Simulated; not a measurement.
# SbAs: energies, forces and stress near the listed structure

How do energy, forces, pressure and gap of SbAs change under moves of single atoms, further strains and shifts? Each case is one self-consistent run.

Method: DFT PBE, scalar-relativistic, plane waves, PAW.

1 further run of the same task is left out (set aside as unsound or not needed).

## (1) The starting structure

Symmetry: R-3m, No. 166, trigonal system. Conventional cell: a = 4.025 Å, b = 4.025 Å, c = 10.837 Å, α = 90.00°, β = 90.00°, γ = 120.00°. Sb (site symmetry -3m) has 6 As at 2.94 Å as nearest neighbours. As (site symmetry -3m) is surrounded by 6 Sb at 2.94 Å.

As a file:

```xyz
2
Lattice="2.0127 1.1621 3.6123 -2.0127 1.1621 3.6123 0.0000 -2.3241 3.6123" Properties=species:S:1:pos:R:3 pbc="T T T"
Sb    0.0000    0.0000    5.4185
As    0.0000    0.0000    0.0000
```

The structure comes from the Crystallography Open Database.

## (2) A change within a subgroup

Against the listed cell: strain xx, yy, zz, yz, xz, xy = +0.6, +2.3, -4.5, -3.3, +0.0, +0.0 %; atoms moved by 0.03 Å root mean square, at most 0.03 Å.

Contents of input.yaml:

```yaml
crystal:
  lattice:
    - [2.0247649712, 1.0701391335, 3.4100145407]
    - [-2.0247649712, 1.0701391335, 3.4100145407]
    - [0.0, -2.4969236081, 3.5247448328]
  atoms:
    - { symbol: Sb, position: [0.5074524946, 0.4925475054, 0.5] }
    - { symbol: As, position: [-0.0074524946, 0.0074524946, 0.0] }
basis:
  ecutwfc: 420
kpoints:
  mp_grid: { grid: [12, 12, 10] }
hamiltonian:
  xc: pbe
scf:
  occupations: { method: gaussian, width: 0.1 }
output:
  forces: true
  stress: true
  eigenvalues: true
```

The run is started by

```sh
$ dft run input.yaml --threads 1 --pin off --max-ram 1331MiB --backend cpu --events-out ev --progress --plain --runs-dir out
```

Log (excerpt; [...] marks lines left out):

```text
Warning: RAYON_NUM_THREADS=1 ignored (pool sized by the plan → 1); use --threads N
[...]
Pseudopotentials: kind: paw
Pseudopotential: Sb, paw, valence charge 15, recommended cutoff 420 eV (normal), Sb.paw
Pseudopotential: As, paw, valence charge 15, recommended cutoff 420 eV (normal), As.paw
Functional definition: PBE
[...]
Crystal: 2 atoms, lattice volume = 49.755 Å³
Basis set: ecut = 420 eV, 965 PW (Γ), exchange–correlation on 60×60×60 points (8 copies of the dense FFT grid, shifted against one another)
Bands: 19, of which v1, the nominal top of the filled ones, is band 15 counted from 1 (14 counted from 0)
Symmetry: 2 space group operations
Space group: C2 (ITA 5), of the structure as read, at distance tolerance 3.7e-5 Å
k-points: 398 of 1440 (time reversal used)
[...]
SCF iter   1: F=—  HF=-11340.487005 eV  |F-HF|=—  |Δ(HF+E_count)|=         —  Δρ=1.33e-3  dr2=1.29e-3  ethr=1.77e-3  ⟨swp⟩=5.7  Hψ=37123  notcnv=0
[...]
SCF iter   6: F=-11340.486027 eV  HF=-11340.486027 eV  |F-HF|=1.22e-8  |Δ(HF+E_count)|=   1.89e-7  Δρ=8.50e-6  dr2=4.36e-8  ethr=3.33e-10  ⟨swp⟩=6.0  Hψ=36104  notcnv=0
[...]
SCF converged after 6 iterations
Free energy (F): -11340.486027 eV
[...]
E sigma→0 (E₀):  -11340.484070 eV
Entropy (-TS):   -0.003915 eV (-1.957 meV/atom)
Fermi energy:    10.625039 eV
[...]
--- Forces (eV/Å), atoms counted from 1 ---
  atom   1  Sb     0.15584441    -0.00000000     0.00000000
  atom   2  As    -0.15585065     0.00000000     0.00000000
[...]
--- Stress (GPa, compression-positive) ---
       -0.202371      -0.000000      -0.000000
       -0.000000       2.323856       3.448757
       -0.000000       3.448757      -0.471075
  P = ⅓ Tr σ = 0.5501 GPa (5.501 kbar)
--- Band table (eV; the first three rows and the last of 398) ---
  k-point 0: bands = ["-25.0864", "-25.0822", "-25.0738", "-25.0699", "-25.0675", "-18.6564", "-18.6556", "-18.6530", "-18.6479", "-18.6462", "-2.9258", "5.6471", "8.4494", "8.7249", "9.4776", "13.7875", "14.1114", "15.0815", "15.5001"]
[...]
```

Wall time 17 s (1 thread of an x86-64 CPU, shared host); peak memory 0.68 GiB.

## (3) Variant: xc lda, n_extra_bands 4, ecutwfc left out

Changes to input.yaml since step 2:

```diff
@@ -8,4 +8,2 @@
     - { symbol: As, position: [-0.0074524946, 0.0074524946, 0.0] }
-basis:
-  ecutwfc: 420
 kpoints:
@@ -13,8 +11,9 @@
 hamiltonian:
-  xc: pbe
+  xc: lda
 scf:
   occupations: { method: gaussian, width: 0.1 }
+  n_extra_bands: 4
 output:
   forces: true
+  eigenvalues: true
   stress: true
-  eigenvalues: true
```

The run is started by

```sh
$ dft run input.yaml --threads 1 --pin off --max-ram 1331MiB --backend cpu --events-out ev --progress --plain --runs-dir out
```

Log (excerpt; [...] marks lines left out):

```text
Warning: RAYON_NUM_THREADS=1 ignored (pool sized by the plan → 1); use --threads N
scf.n_extra_bands = 4 over 15 filled bands (N_el = 30.0): the run solves 19 bands
[...]
[... 3 set-up lines as earlier in the session ...]
Functional definition: SPW92
[...]
Crystal: 2 atoms, lattice volume = 49.755 Å³
Basis set: ecut = 420 eV, 965 PW (Γ)
Bands: 19, of which v1, the nominal top of the filled ones, is band 15 counted from 1 (14 counted from 0)
[... 2 set-up lines as earlier in the session ...]
k-points: 398 of 1440 (time reversal used)
[...]
SCF iter   1: F=—  HF=-11109.373112 eV  |F-HF|=—  |Δ(HF+E_count)|=         —  Δρ=5.61e-3  dr2=9.13e-3  ethr=1.77e-3  ⟨swp⟩=5.7  Hψ=37142  notcnv=0
[...]
SCF iter   8: F=-11109.367990 eV  HF=-11109.367990 eV  |F-HF|=4.37e-11  |Δ(HF+E_count)|=   4.70e-8  Δρ=2.48e-6  dr2=3.66e-9  ethr=3.33e-10  ⟨swp⟩=4.7  Hψ=27379  notcnv=0
[...]
SCF converged after 8 iterations
Free energy (F): -11109.367990 eV
[...]
E sigma→0 (E₀):  -11109.365964 eV
Entropy (-TS):   -0.004052 eV (-2.026 meV/atom)
Fermi energy:    10.275723 eV
[...]
--- Forces (eV/Å), atoms counted from 1 ---
  atom   1  Sb     0.17134781    -0.00000000     0.00000000
  atom   2  As    -0.17134695     0.00000000     0.00000000
[...]
--- Stress (GPa, compression-positive) ---
       -4.328509      -0.000000      -0.000000
       -0.000000      -2.303575       3.249157
       -0.000000       3.249157      -4.969963
  P = ⅓ Tr σ = -3.8673 GPa (-38.673 kbar)
--- Band table (eV; the first three rows and the last of 398) ---
  k-point 0: bands = ["-25.5134", "-25.5085", "-25.5005", "-25.4966", "-25.4938", "-18.8394", "-18.8351", "-18.8318", "-18.8279", "-18.8259", "-3.2795", "5.1573", "8.1362", "8.4125", "9.1629", "13.4120", "13.7299", "14.6969", "15.2348"]
[...]
```

It took 20 s on 1 thread of an x86-64 CPU, shared host; peak memory 0.68 GiB.

```csv
run,ending,energy change,pressure (GPa),gap (eV),force (eV/Å),cycles,time
step 2,converged,-,0.6,0.00,0.16,6,17 s
variant,converged,not comparable,-3.9,0.00,0.17,8,20 s
```

A change of functional puts the total energy on another scale; the pressure goes from 0.6 to -3.9 GPa. At this fixed cell a lower pressure means that this functional prefers a smaller volume than the reference.

## (4) Forces of step 2

Sizes of the forces (eV/Å): Sb1 0.16, As2 0.16.

## (5) A single atom displaced

The change: atom 2 (As) moved by 0.23 Å.

Contents of input.yaml:

```yaml
crystal:
  lattice:
    - [2.0127488605, 1.1620610964, 3.61233]
    - [-2.0127488605, 1.1620610964, 3.61233]
    - [0.0, -2.3241221929, 3.61233]
  atoms:
    - { symbol: Sb, position: [0.5, 0.5, 0.5] }
    - { symbol: As, position: [0.0558937094, -0.0558937094, 0.0] }
basis:
  ecutwfc: 420
kpoints:
  mp_grid: { grid: [12, 12, 12] }
hamiltonian:
  xc: pbe
scf:
  occupations: { method: gaussian, width: 0.1 }
output:
  forces: true
  stress: true
  eigenvalues: true
```

The run is started by

```sh
$ dft run input.yaml --threads 1 --pin off --max-ram 1331MiB --backend cpu --events-out ev --progress --plain --runs-dir out
```

Log (excerpt; [...] marks lines left out):

```text
Warning: RAYON_NUM_THREADS=1 ignored (pool sized by the plan → 1); use --threads N
[...]
[... 4 set-up lines as earlier in the session ...]
[...]
Crystal: 2 atoms, lattice volume = 50.694 Å³
Basis set: ecut = 420 eV, 1003 PW (Γ), exchange–correlation on 60×60×60 points (8 copies of the dense FFT grid, shifted against one another)
Bands: 19, of which v1, the nominal top of the filled ones, is band 15 counted from 1 (14 counted from 0)
[... 2 set-up lines as earlier in the session ...]
k-points: 476 of 1728 (time reversal used)
[...]
SCF iter   1: F=—  HF=-11340.518051 eV  |F-HF|=—  |Δ(HF+E_count)|=         —  Δρ=1.95e-3  dr2=2.69e-3  ethr=1.77e-3  ⟨swp⟩=5.7  Hψ=44431  notcnv=0
[...]
SCF iter   6: F=-11340.516777 eV  HF=-11340.516777 eV  |F-HF|=2.96e-8  |Δ(HF+E_count)|=   4.41e-8  Δρ=1.11e-5  dr2=6.16e-8  ethr=3.33e-10  ⟨swp⟩=3.0  Hψ=36697  notcnv=0
[...]
SCF converged after 6 iterations
Free energy (F): -11340.516777 eV
[...]
E sigma→0 (E₀):  -11340.515135 eV
Entropy (-TS):   -0.003284 eV (-1.642 meV/atom)
Fermi energy:    10.273319 eV
[...]
--- Forces (eV/Å), atoms counted from 1 ---
  atom   1  Sb    -0.15133131     0.00000000     0.00000000
  atom   2  As     0.15133825     0.00000000    -0.00000000
[...]
--- Stress (GPa, compression-positive) ---
        3.296568      -0.000000      -0.000000
       -0.000000       0.507958      -0.184802
       -0.000000      -0.184802      -3.642632
  P = ⅓ Tr σ = 0.0540 GPa (0.540 kbar)
--- Band table (eV; the first three rows and the last of 476) ---
  k-point 0: bands = ["-25.3697", "-25.3680", "-25.3624", "-25.3438", "-25.3429", "-18.9052", "-18.9003", "-18.8941", "-18.8914", "-18.8893", "-3.0928", "5.1946", "7.7858", "9.0457", "9.0939", "13.5153", "13.6141", "14.3188", "15.2483"]
[...]
```

Run time: 20 s. Hardware: 1 thread of an x86-64 CPU, shared host; peak memory 0.76 GiB.

## (6) One atom moved

What differs from the listed cell: atom 2 (As) moved by 0.38 Å.

Changes to input.yaml since step 5:

```diff
@@ -7,3 +7,3 @@
     - { symbol: Sb, position: [0.5, 0.5, 0.5] }
-    - { symbol: As, position: [0.0558937094, -0.0558937094, 0.0] }
+    - { symbol: As, position: [0.053783747, 0.053783747, -0.107567494] }
 basis:
```

The run is started by

```sh
$ dft run input.yaml --threads 1 --pin off --max-ram 1331MiB --backend cpu --events-out ev --progress --plain --runs-dir out
```

Log (excerpt; [...] marks lines left out):

```text
Warning: RAYON_NUM_THREADS=1 ignored (pool sized by the plan → 1); use --threads N
[...]
[... 4 set-up lines as earlier in the session ...]
[...]
Crystal: 2 atoms, lattice volume = 50.694 Å³
Basis set: ecut = 420 eV, 1003 PW (Γ), exchange–correlation on 60×60×60 points (8 copies of the dense FFT grid, shifted against one another)
Bands: 19, of which v1, the nominal top of the filled ones, is band 15 counted from 1 (14 counted from 0)
[... 1 set-up line as earlier in the session ...]
Space group: Cm (ITA 8), of the structure as read, at distance tolerance 3.7e-5 Å
k-points: 476 of 1728 (time reversal used)
[...]
SCF iter   1: F=—  HF=-11340.498709 eV  |F-HF|=—  |Δ(HF+E_count)|=         —  Δρ=1.87e-3  dr2=2.62e-3  ethr=1.77e-3  ⟨swp⟩=5.6  Hψ=44539  notcnv=0
[...]
SCF iter   7: F=-11340.497376 eV  HF=-11340.497376 eV  |F-HF|=8.82e-10  |Δ(HF+E_count)|=   2.36e-8  Δρ=4.21e-6  dr2=1.11e-8  ethr=3.33e-10  ⟨swp⟩=4.2  Hψ=28878  notcnv=0
[...]
SCF converged after 7 iterations
Free energy (F): -11340.497376 eV
[...]
E sigma→0 (E₀):  -11340.495867 eV
Entropy (-TS):   -0.003018 eV (-1.509 meV/atom)
Fermi energy:    10.273163 eV
[...]
--- Forces (eV/Å), atoms counted from 1 ---
  atom   1  Sb     0.00000000     0.44505748     0.17570037
  atom   2  As    -0.00000000    -0.44505196    -0.17569851
[...]
--- Stress (GPa, compression-positive) ---
        1.448589      -0.000000      -0.000000
       -0.000000       6.259530       1.016664
       -0.000000       1.016664      -2.279423
  P = ⅓ Tr σ = 1.8096 GPa (18.096 kbar)
--- Band table (eV; the first three rows and the last of 476) ---
  k-point 0: bands = ["-25.3767", "-25.3739", "-25.3653", "-25.3447", "-25.3430", "-18.8847", "-18.8788", "-18.8679", "-18.8619", "-18.8585", "-3.1780", "5.2739", "7.6284", "9.0403", "9.2342", "12.9707", "13.3553", "14.3142", "15.4533"]
[...]
```

Wall time 21 s (1 thread of an x86-64 CPU, shared host); peak memory 0.76 GiB.

## (7) Variant: symmetry.detect false

Changes to input.yaml since step 6:

```diff
@@ -8,2 +8,3 @@
     - { symbol: As, position: [0.053783747, 0.053783747, -0.107567494] }
+  symmetry: { detect: false }
 basis:
@@ -18,3 +19,3 @@
   forces: true
+  eigenvalues: true
   stress: true
-  eigenvalues: true
```

The run is started by

```sh
$ dft run input.yaml --threads 1 --pin off --max-ram 1331MiB --backend cpu --events-out ev --progress --plain --runs-dir out
```

Log (excerpt; [...] marks lines left out):

```text
Warning: RAYON_NUM_THREADS=1 ignored (pool sized by the plan → 1); use --threads N
[...]
[... 4 set-up lines as earlier in the session ...]
[...]
Crystal: 2 atoms, lattice volume = 50.694 Å³
Basis set: ecut = 420 eV, 1003 PW (Γ), exchange–correlation on 60×60×60 points (8 copies of the dense FFT grid, shifted against one another)
Bands: 19, of which v1, the nominal top of the filled ones, is band 15 counted from 1 (14 counted from 0)
Symmetry: 1 space group operations
k-points: 868 of 1728 (time reversal used)
[...]
SCF iter   1: F=—  HF=-11340.498708 eV  |F-HF|=—  |Δ(HF+E_count)|=         —  Δρ=1.86e-3  dr2=2.62e-3  ethr=1.77e-3  ⟨swp⟩=5.6  Hψ=81267  notcnv=0
[...]
SCF iter   7: F=-11340.497376 eV  HF=-11340.497376 eV  |F-HF|=8.91e-10  |Δ(HF+E_count)|=   2.38e-8  Δρ=4.21e-6  dr2=1.12e-8  ethr=3.33e-10  ⟨swp⟩=4.2  Hψ=52510  notcnv=0
[...]
SCF converged after 7 iterations
Free energy (F): -11340.497376 eV
[...]
E sigma→0 (E₀):  -11340.495867 eV
Entropy (-TS):   -0.003018 eV (-1.509 meV/atom)
Fermi energy:    10.273163 eV
[...]
--- Forces (eV/Å), atoms counted from 1 ---
  atom   1  Sb    -0.00000000     0.44505744     0.17570036
  atom   2  As    -0.00000000    -0.44505186    -0.17569842
[...]
--- Stress (GPa, compression-positive) ---
        1.448589      -0.000000      -0.000000
       -0.000000       6.259531       1.016664
       -0.000000       1.016664      -2.279423
  P = ⅓ Tr σ = 1.8096 GPa (18.096 kbar)
--- Band table (eV; the first three rows and the last of 868) ---
  k-point 0: bands = ["-25.3767", "-25.3739", "-25.3653", "-25.3447", "-25.3430", "-18.8847", "-18.8788", "-18.8679", "-18.8619", "-18.8585", "-3.1780", "5.2739", "7.6284", "9.0403", "9.2342", "12.9707", "13.3553", "14.3142", "15.4533"]
[...]
```

Run time: 39 s. Hardware: 1 thread of an x86-64 CPU, shared host; peak memory 1.1 GiB.

```csv
run,ending,energy change,pressure (GPa),gap (eV),force (eV/Å),cycles,time
step 6,converged,0,1.8,0.00,0.48,7,21 s
variant,converged,0.0 meV/atom,1.8,0.00,0.48,7,39 s
```

Energy and cycle count are those of the reference, so the change (use of symmetry) left the result and the number of cycles as they were. Cost: 39 s against 21 s.

## (8) Forces of step 6

Sizes of the forces (eV/Å): Sb1 0.48, As2 0.48.

(Part 1 of 2 ends here.)
